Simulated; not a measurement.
# ZrPbO3: one atom moved over a plane

The task, for ZrPbO3: map the energy of atom 3 (O) over a plane.

Program: an electronic-structure code. Level of theory: DFT PBEsol, scalar-relativistic, plane waves, PAW. These are calculated values, not measurements.

## (1) The starting structure

The structure is cubic, space group Pm-3m (No. 221). The conventional cell has a = 4.209 Å, b = 4.209 Å, c = 4.209 Å, α = 90.00°, β = 90.00°, γ = 90.00°. Zr (site symmetry m-3m) is surrounded by 6 O at 2.10 Å. Around Pb (site symmetry m-3m) lie 12 O at 2.98 Å. O (site symmetry 4/mmm) has 2 Zr at 2.10 Å and 4 Pb at 2.98 Å in its first shell of neighbours.

Structure file:

```xyz
5
Lattice="4.2089 0.0000 0.0000 0.0000 4.2089 0.0000 0.0000 0.0000 4.2089" Properties=species:S:1:pos:R:3 pbc="T T T"
Zr    0.0000    0.0000    0.0000
Pb    2.1045    2.1045    2.1045
O     2.1045    0.0000    0.0000
O     0.0000    0.0000    2.1045
O     0.0000    2.1045    0.0000
```

It goes back to an entry of the Materials Project, which need not be the stable form.

No relaxation comes first: the listed cell is the starting point.

## (2) The reference cell

Reference values: F = -17570.7268 eV; pressure -7.41 GPa; largest force 0.000 eV/Å; gap on the mesh 2.19 eV. It was computed beforehand with the settings of the runs below.

## (3) Setting up one atom moved over a plane

Atom 3 (O) is moved by p along (0.000, 1.000, 0.000) and q along (0.000, 0.000, 1.000) (Å), all else fixed; its images in the other cells move with it. Points alike by symmetry are run once.

## (4) Point p = -0.300, q = -0.300

input.yaml reads:

```yaml
crystal:
  lattice:
    - [4.208933, 0.0, 0.0]
    - [0.0, 4.208933, 0.0]
    - [0.0, 0.0, 4.208933]
  atoms:
    - { symbol: Zr, position: [0.0, 0.0, 0.0] }
    - { symbol: Pb, position: [0.5, 0.5, 0.5] }
    - { symbol: O, position: [0.5, -0.0712769721, -0.0712769721] }
    - { symbol: O, position: [0.0, 0.0, 0.5] }
    - { symbol: O, position: [0.0, 0.5, 0.0] }
basis:
  ecutwfc: 420
kpoints:
  mp_grid: { grid: [6, 6, 6] }
hamiltonian:
  xc: pbesol
scf:
  occupations: { method: gaussian, width: 0.05 }
output:
  forces: true
  stress: true
  eigenvalues: true
```

Run with:

```bash
> dft run input.yaml --threads 1 --pin off --max-ram 2560MiB --backend cpu --events-out ev --progress --plain --runs-dir out
```

The log of the run (excerpt; [...] marks lines left out):

```text
Warning: RAYON_NUM_THREADS=1 ignored (pool sized by the plan → 1); use --threads N
[...]
Pseudopotentials: kind: paw
Pseudopotential: Zr, paw, valence charge 12, recommended cutoff 420 eV (normal), Zr.paw
Pseudopotential: Pb, paw, valence charge 14, recommended cutoff 420 eV (normal), Pb.paw
Pseudopotential: O, paw, valence charge 6, recommended cutoff 420 eV (normal), O.paw
Functional definition: PBEsol
[...]
Crystal: 5 atoms, lattice volume = 74.562 Å³
Basis set: ecut = 420 eV, 1419 PW (Γ), exchange–correlation on 60×60×60 points (8 copies of the dense FFT grid, shifted against one another)
Bands: 27, of which v1, the nominal top of the filled ones, is band 22 counted from 1 (21 counted from 0)
Symmetry: 4 space group operations
Space group: Amm2 (ITA 38), of the structure as read, at distance tolerance 4.2e-5 Å
k-points: 52 of 216 (time reversal used)
[...]
SCF iter   1: F=—  HF=-17570.644169 eV  |F-HF|=—  |Δ(HF+E_count)|=         —  Δρ=1.73e-2  dr2=2.03e-1  ethr=1.77e-3  ⟨swp⟩=6.4  Hψ=6777  notcnv=0
[...]
SCF iter   6: F=-17570.599894 eV  HF=-17570.599894 eV  |F-HF|=1.08e-8  |Δ(HF+E_count)|=   1.16e-7  Δρ=6.38e-6  dr2=2.30e-8  ethr=2.27e-10  ⟨swp⟩=6.9  Hψ=5878  notcnv=0
[...]
SCF converged after 6 iterations
Free energy (F): -17570.599894 eV
[...]
E sigma→0 (E₀):  -17570.599894 eV
Fermi energy:    10.145307 eV
[...]
--- Forces (eV/Å), atoms counted from 1 ---
  atom   1  Zr     0.00000000    -0.20807690    -0.20807690
  atom   2  Pb     0.00000000     0.48521458     0.48521458
  atom   3  O      0.00000000     0.54258383     0.54258383
  atom   4  O      0.00000000     0.07759728    -0.89731421
  atom   5  O      0.00000000    -0.89731421     0.07759728
[...]
--- Stress (GPa, compression-positive) ---
       -9.432997      -0.000000      -0.000000
       -0.000000      -7.700493      -1.183129
        0.000000      -1.183129      -7.700493
  P = ⅓ Tr σ = -8.2780 GPa (-82.780 kbar)
--- Band table (eV; the first three rows and the last of 52) ---
  k-point 0: bands = ["-38.2237", "-16.3805", "-16.3793", "-16.3645", "-7.7007", "-7.2298", "-7.2290", "-6.6935", "-6.6854", "-6.6590", "-6.5017", "-6.4156", "2.7303", "6.2542", "6.2632", "6.5710", "7.9151", "7.9580", "8.0058", "8.0435", "8.4433", "8.5370", "12.4358", "12.4638", [...]
[...]
```

Wall time 7.4 s (1 thread of Intel Xeon at 2.70GHz, shared host); peak memory 0.39 GiB.

## (5) At p = -0.300, q = 0.000

Changes to input.yaml since step 4:

```diff
@@ -8,3 +8,3 @@
     - { symbol: Pb, position: [0.5, 0.5, 0.5] }
-    - { symbol: O, position: [0.5, -0.0712769721, -0.0712769721] }
+    - { symbol: O, position: [0.5, -0.0712769721, 0.0] }
     - { symbol: O, position: [0.0, 0.0, 0.5] }
```

Run with:

```bash
> dft run input.yaml --threads 1 --pin off --max-ram 2560MiB --backend cpu --events-out ev --progress --plain --runs-dir out
```

The log of the run (excerpt; [...] marks lines left out):

```text
[...]
SCF converged after 6 iterations
Free energy (F): -17570.668711 eV
[...]
E sigma→0 (E₀):  -17570.668711 eV
Fermi energy:    10.068201 eV
[...]
--- Forces (eV/Å), atoms counted from 1 ---
  atom   1  Zr     0.00000000    -0.13720198     0.00000000
  atom   2  Pb     0.00000000     0.53579268     0.00000000
  atom   3  O      0.00000000     0.47314210     0.00000000
  atom   4  O      0.00000000     0.07654962     0.00000000
  atom   5  O      0.00000000    -0.94827560     0.00000000
[...]
--- Stress (GPa, compression-positive) ---
       -8.668734       0.000000       0.000000
        0.000000      -7.095047       0.000000
        0.000000       0.000000      -8.146752
  P = ⅓ Tr σ = -7.9702 GPa (-79.702 kbar)
--- Band table (eV; the first three rows and the last of 64) ---
  k-point 0: bands = ["-38.1555", "-16.3265", "-16.3152", "-16.3113", "-7.6601", "-7.2948", "-7.2077", "-6.7566", "-6.7487", "-6.7438", "-6.5621", "-6.5301", "2.6746", "6.3679", "6.4251", "6.4716", "7.9087", "7.9588", "8.0153", "8.2437", "8.4443", "8.5250", "12.4586", "12.4883", [...]
[...]
```

Wall time 8.6 s (1 thread of Intel Xeon at 2.70GHz, shared host); peak memory 0.41 GiB.

## (6) p = -0.300, q = -0.150

Changes to input.yaml since step 5:

```diff
@@ -8,3 +8,3 @@
     - { symbol: Pb, position: [0.5, 0.5, 0.5] }
-    - { symbol: O, position: [0.5, -0.0712769721, 0.0] }
+    - { symbol: O, position: [0.5, -0.0712769721, -0.035638486] }
     - { symbol: O, position: [0.0, 0.0, 0.5] }
@@ -23 +23,5 @@
   eigenvalues: true
+  write_density: true
+  write_potential: true
+  elf: true
+  volumetric_format: npy
```

Run with:

```bash
> dft run input.yaml --threads 1 --pin off --max-ram 2560MiB --backend cpu --events-out ev --progress --plain --runs-dir out
```

The log of the run:

```text
Warning: RAYON_NUM_THREADS=1 ignored (pool sized by the plan → 1); use --threads N
Engine: dft, x86_64-unknown-linux-gnu
[... 5 set-up lines as earlier in the session ...]
  exchange = pbesol_x
  correlation = pbesol_c
Crystal: 5 atoms, lattice volume = 74.562 Å³
Basis set: ecut = 420 eV, 1419 PW (Γ), exchange–correlation on 60×60×60 points (8 copies of the dense FFT grid, shifted against one another)
Bands: 27, of which v1, the nominal top of the filled ones, is band 22 counted from 1 (21 counted from 0)
Symmetry: 2 space group operations
Space group: Pm (ITA 6), of the structure as read, at distance tolerance 4.2e-5 Å
k-points: 80 of 216 (time reversal used)
Non-local potential: Zr, projectors of the file, l = 0: 3, l = 1: 2, l = 2: 2, l = 3: 2
Non-local potential: Pb, projectors of the file, l = 0: 2, l = 1: 2, l = 2: 2, l = 3: 2
Non-local potential: O, projectors of the file, l = 0: 2, l = 1: 2, l = 2: 1
PAW form: soft (Blöchl's): semilocal exchange-correlation on the pseudo side does not see the compensation charge
PAW frozen core: Zr, regenerated for the run's functional, and the local potential with it (the file was generated under x = pbe(κ = 0.804, μ = 0.2195149727645171), c = pbe(β = 0.06672455060314922))
PAW frozen core: Pb, regenerated for the run's functional, and the local potential with it (the file was generated under x = pbe(κ = 0.804, μ = 0.2195149727645171), c = pbe(β = 0.06672455060314922))
PAW frozen core: O, regenerated for the run's functional, and the local potential with it (the file was generated under x = pbe(κ = 0.804, μ = 0.2195149727645171), c = pbe(β = 0.06672455060314922))
PAW one-centre angular grid: Zr, 590 points (default); XC on 64 Gauss nodes
PAW one-centre angular grid: Pb, 590 points (default); XC on 64 Gauss nodes
PAW one-centre angular grid: O, 110 points (default); XC on 64 Gauss nodes
Initial density: superposition of atomic densities (neutral atoms: chi_scale 0, normalization atom), corrected by the library's trained network
Initial wavefunctions: pseudopotential atomic-orbital guess
Functional: x = pbesol(κ = 0.804, μ = 0.12345679012345678), c = pbesol(β = 0.046)
SCF iter   1: F=—  HF=-17570.697324 eV  |F-HF|=—  |Δ(HF+E_count)|=         —  Δρ=1.71e-2  dr2=1.96e-1  ethr=1.77e-3  ⟨swp⟩=6.5  Hψ=10378  notcnv=0
preconditioner: auto → Resta (q_TF=auto, 2.499 Å⁻¹)  ε∞=4.3  [insulator: Δε(μ)=1.949 eV  Ē_g=15.391 eV  σ=0.050 eV  W_gap=1.00  n_scr=18 (ndim 8)  ℏωp=27.9 eV  f_vac=0.000  D(μ)=0.00/eV (n_scr^D=0)  ε∞_Penn≈4.3]
SCF iter   2: F=—  HF=-17570.657132 eV  |F-HF|=—  |Δ(HF+E_count)|=   4.02e-2  Δρ=4.18e-3  dr2=1.48e-2  ethr=4.46e-4  ⟨swp⟩=2.5  Hψ=3521  notcnv=0  defer=73
SCF iter   3: F=—  HF=-17570.654158 eV  |F-HF|=—  |Δ(HF+E_count)|=   2.97e-3  Δρ=1.01e-3  dr2=5.49e-4  ethr=3.37e-5  ⟨swp⟩=2.0  Hψ=2766  notcnv=0  defer=78
SCF iter   4: F=—  HF=-17570.654085 eV  |F-HF|=—  |Δ(HF+E_count)|=   7.33e-5  Δρ=8.58e-5  dr2=3.10e-6  ethr=1.25e-6  ⟨swp⟩=2.1  Hψ=2909  notcnv=0  defer=78
SCF iter   5: F=—  HF=-17570.654064 eV  |F-HF|=—  |Δ(HF+E_count)|=   2.04e-5  Δρ=1.95e-5  dr2=2.75e-7  ethr=7.05e-9  ⟨swp⟩=2.0  Hψ=3843  notcnv=0  defer=78
SCF iter   6: F=-17570.654064 eV  HF=-17570.654064 eV  |F-HF|=6.08e-9  |Δ(HF+E_count)|=   7.27e-8  Δρ=4.98e-6  dr2=1.40e-8  ethr=2.27e-10  ⟨swp⟩=13.1  Hψ=15293  notcnv=0
SCF 1 converged in 6 iterations: F = -17570.654064 eV  dr2 = 1.40e-8
SCF converged after 6 iterations
Free energy (F): -17570.654064 eV
Harris-Foulkes:  -17570.654064 eV  (|F-HF|=6.08e-9)
Internal energy: -17570.654064 eV  (E = F + TS)
E sigma→0 (E₀):  -17570.654064 eV
Fermi energy:    10.082310 eV
--- Per-component energies (eV) ---
  E_band       = -151.210435
  E_kinetic    = 1139.292321
  E_local      = -2566.577811  (includes V_loc(G=0)·N_el)
  E_nonlocal   = 573.761373
  E_hartree    = 910.569543
  E_xc         = -598.751506
  E_vxc        = -604.123210  (∫ρ·V_xc dr)
  E_paw        = -13606.784256  (= ΣΔE_a)
  E_vpaw       = -514.709534  (= ΣTr[D̂ρ^β])
  E_aug_tail   = 0.007328  (compensation charges beyond the density's cutoff)
  E_ewald      = -3422.504756
  E_core_change = 0.333701  (= ΣΔE_core)
  E_smearing   = -0.000000  (= −TS)
  E_closure    = -0.000000  (closes the sum)
  Σ components = -17570.654064   (vs F -17570.654064, Δ=0.00e0)
--- Forces (eV/Å), atoms counted from 1 ---
  atom   1  Zr     0.00000000    -0.15770886    -0.07725251
  atom   2  Pb     0.00000000     0.52504738     0.27440699
  atom   3  O      0.00000000     0.49036620     0.20768763
  atom   4  O      0.00000000     0.07689618    -0.45272729
  atom   5  O      0.00000000    -0.93459529     0.04788688
  max |Σ_I F_I| component: 5.60e-6 eV/Å
--- Stress (GPa, compression-positive) ---
       -8.919570       0.000000       0.000000
        0.000000      -7.270958      -0.624733
        0.000000      -0.624733      -8.012152
  P = ⅓ Tr σ = -8.0676 GPa (-80.676 kbar)
--- Band table (eV; the first three rows and the last of 80) ---
  k-point 0: bands = ["-38.1734", "-16.3404", "-16.3322", "-16.3253", "-7.6702", "-7.2778", "-7.2128", "-6.7409", "-6.7323", "-6.7210", "-6.5468", "-6.5012", "2.6889", "6.3395", "6.3594", "6.5197", "7.9131", "7.9714", "7.9964", "8.1813", "8.4475", "8.5252", "12.4549", "12.4818", "13.1006", "14.7872", "15.1563"]
  k-point 1: bands = ["-38.1727", "-16.4006", "-16.3308", "-16.3239", "-7.5781", "-7.1859", "-7.1399", "-6.7419", "-6.7359", "-6.7238", "-6.5531", "-6.4850", "2.4727", "6.3684", "6.4264", "6.5614", "7.6606", "7.7053", "7.9523", "7.9946", "8.2524", "8.4702", "12.7703", "12.9515", "13.2546", "13.8835", "14.9770"]
  k-point 2: bands = ["-38.1713", "-16.5161", "-16.3280", "-16.3211", "-7.4687", "-7.0952", "-6.8948", "-6.7510", "-6.7455", "-6.7275", "-6.6043", "-6.3090", "2.1074", "5.7141", "6.4009", "6.4715", "7.3606", "7.3782", "7.8581", "8.2426", "8.3234", "8.4810", "12.1730", "12.9604", "13.7624", "13.7703", "14.9873"]
  k-point 79: bands = ["-38.1650", "-16.5567", "-16.5450", "-16.5202", "-7.0300", "-6.9535", "-6.9311", "-6.7129", "-6.6946", "-5.9915", "-5.9407", "-5.8979", "2.8541", "4.5927", "4.6131", "4.7810", "5.1619", "5.3355", "5.5128", "8.9119", "8.9507", "9.0018", "14.3720", "14.3831", "14.5549", "15.2704", "15.5616"]
```

Wall time 15 s (1 thread of Intel Xeon at 2.70GHz, shared host); peak memory 0.44 GiB.

Density in a lattice plane of the grid's cell (edges 4.21 and 4.21 Å, at 0.000 of the third edge), which holds Zr and O.

Values in e/Å³, 12 rows by 12 columns:
```
4.05 3.70 1.60 0.54 0.98 3.07 4.93 3.09 0.99 0.54 1.61 3.72
2.28 1.61 0.59 0.25 0.39 0.85 1.25 0.85 0.39 0.25 0.59 1.61
0.75 0.54 0.25 0.13 0.14 0.21 0.26 0.21 0.14 0.13 0.25 0.54
1.50 0.99 0.39 0.14 0.08 0.07 0.08 0.07 0.08 0.14 0.39 0.98
5.22 3.08 0.85 0.21 0.07 0.04 0.04 0.04 0.07 0.21 0.85 3.09
7.61 4.93 1.25 0.26 0.08 0.04 0.03 0.04 0.08 0.26 1.25 4.94
5.20 3.08 0.85 0.21 0.07 0.04 0.04 0.04 0.07 0.21 0.85 3.07
1.50 0.99 0.39 0.14 0.08 0.07 0.08 0.07 0.08 0.14 0.39 0.98
0.75 0.54 0.25 0.14 0.14 0.21 0.26 0.21 0.14 0.13 0.25 0.54
2.27 1.60 0.59 0.25 0.39 0.85 1.25 0.85 0.39 0.25 0.59 1.61
4.03 3.69 1.60 0.54 0.98 3.07 4.92 3.08 0.99 0.54 1.61 3.71
2.63 4.03 2.26 0.75 1.50 5.19 7.61 5.23 1.50 0.75 2.29 4.06
```
Columns run along the first of these edges and rows up along the second, over one cell in 12 and 12 even steps from the bottom left corner. Atoms in the plane (fractional): Zr at (0.00, 0.00), O at (0.00, 0.50), O at (0.50, 0.00).

ELF in the same plane.

Ten even steps from '0' (0.00) to '9' (0.83):
```
248985358986579985358984
889973248999899984237998
998742136899999963124799
665311124688888642112356
332211012355665321011223
665532101122322110123556
999875210000100001257899
999987420000000002479999
578998531000000013589987
247998631000000013689974
568998531000000013589986
999987420000000002478999
999875210000100001257899
665532101122322110123456
332211012355655321011223
665311124688888642111356
998742136899999963124789
789973248999899984237998
247985358986569985358984
016985358984258995358961
```
Columns run along the first of these edges and rows up along the second, over one cell in 24 and 20 even steps from the bottom left corner. Atoms in the plane (fractional): Zr at (0.00, 0.00), O at (0.00, 0.50), O at (0.50, 0.00).

Both are smooth fields of the valence electrons: close to the nuclei they are not physical.

The highest ELF values outside the cores: 0.84 in the shell around O, 0.6 Å from O.

## (7) p = -0.150, q = 0.000

Changes to input.yaml since step 6:

```diff
@@ -8,3 +8,3 @@
     - { symbol: Pb, position: [0.5, 0.5, 0.5] }
-    - { symbol: O, position: [0.5, -0.0712769721, -0.035638486] }
+    - { symbol: O, position: [0.5, -0.035638486, 0.0] }
     - { symbol: O, position: [0.0, 0.0, 0.5] }
@@ -23,5 +23 @@
   eigenvalues: true
-  write_density: true
-  write_potential: true
-  elf: true
-  volumetric_format: npy
```

Run with:

```bash
> dft run input.yaml --threads 1 --pin off --max-ram 2560MiB --backend cpu --events-out ev --progress --plain --runs-dir out
```

The log of the run (excerpt; [...] marks lines left out):

```text
[...]
SCF converged after 6 iterations
Free energy (F): -17570.714967 eV
[...]
E sigma→0 (E₀):  -17570.714967 eV
Fermi energy:    10.054579 eV
[...]
--- Forces (eV/Å), atoms counted from 1 ---
  atom   1  Zr     0.00000000    -0.03107473     0.00000000
  atom   2  Pb     0.00000000     0.29181659     0.00000000
  atom   3  O      0.00000000     0.17090529     0.00000000
  atom   4  O      0.00000000     0.04706111     0.00000000
  atom   5  O      0.00000000    -0.47870345     0.00000000
[...]
--- Stress (GPa, compression-positive) ---
       -7.814133       0.000000       0.000000
        0.000000      -7.302645       0.000000
        0.000000       0.000000      -7.612114
  P = ⅓ Tr σ = -7.5763 GPa (-75.763 kbar)
--- Band table (eV; the first three rows and the last of 64) ---
  k-point 0: bands = ["-38.1011", "-16.2748", "-16.2715", "-16.2710", "-7.6400", "-7.2868", "-7.2649", "-6.8062", "-6.8041", "-6.8029", "-6.6049", "-6.5974", "2.6293", "6.4492", "6.4622", "6.4727", "7.9695", "7.9934", "7.9982", "8.3981", "8.4768", "8.4991", "12.4876", "12.4962", [...]
[...]
```

Run time: 9.1 s. Hardware: 1 thread of Intel Xeon at 2.70GHz, shared host; peak memory 0.41 GiB.

(Continued in part 2 of 2.)
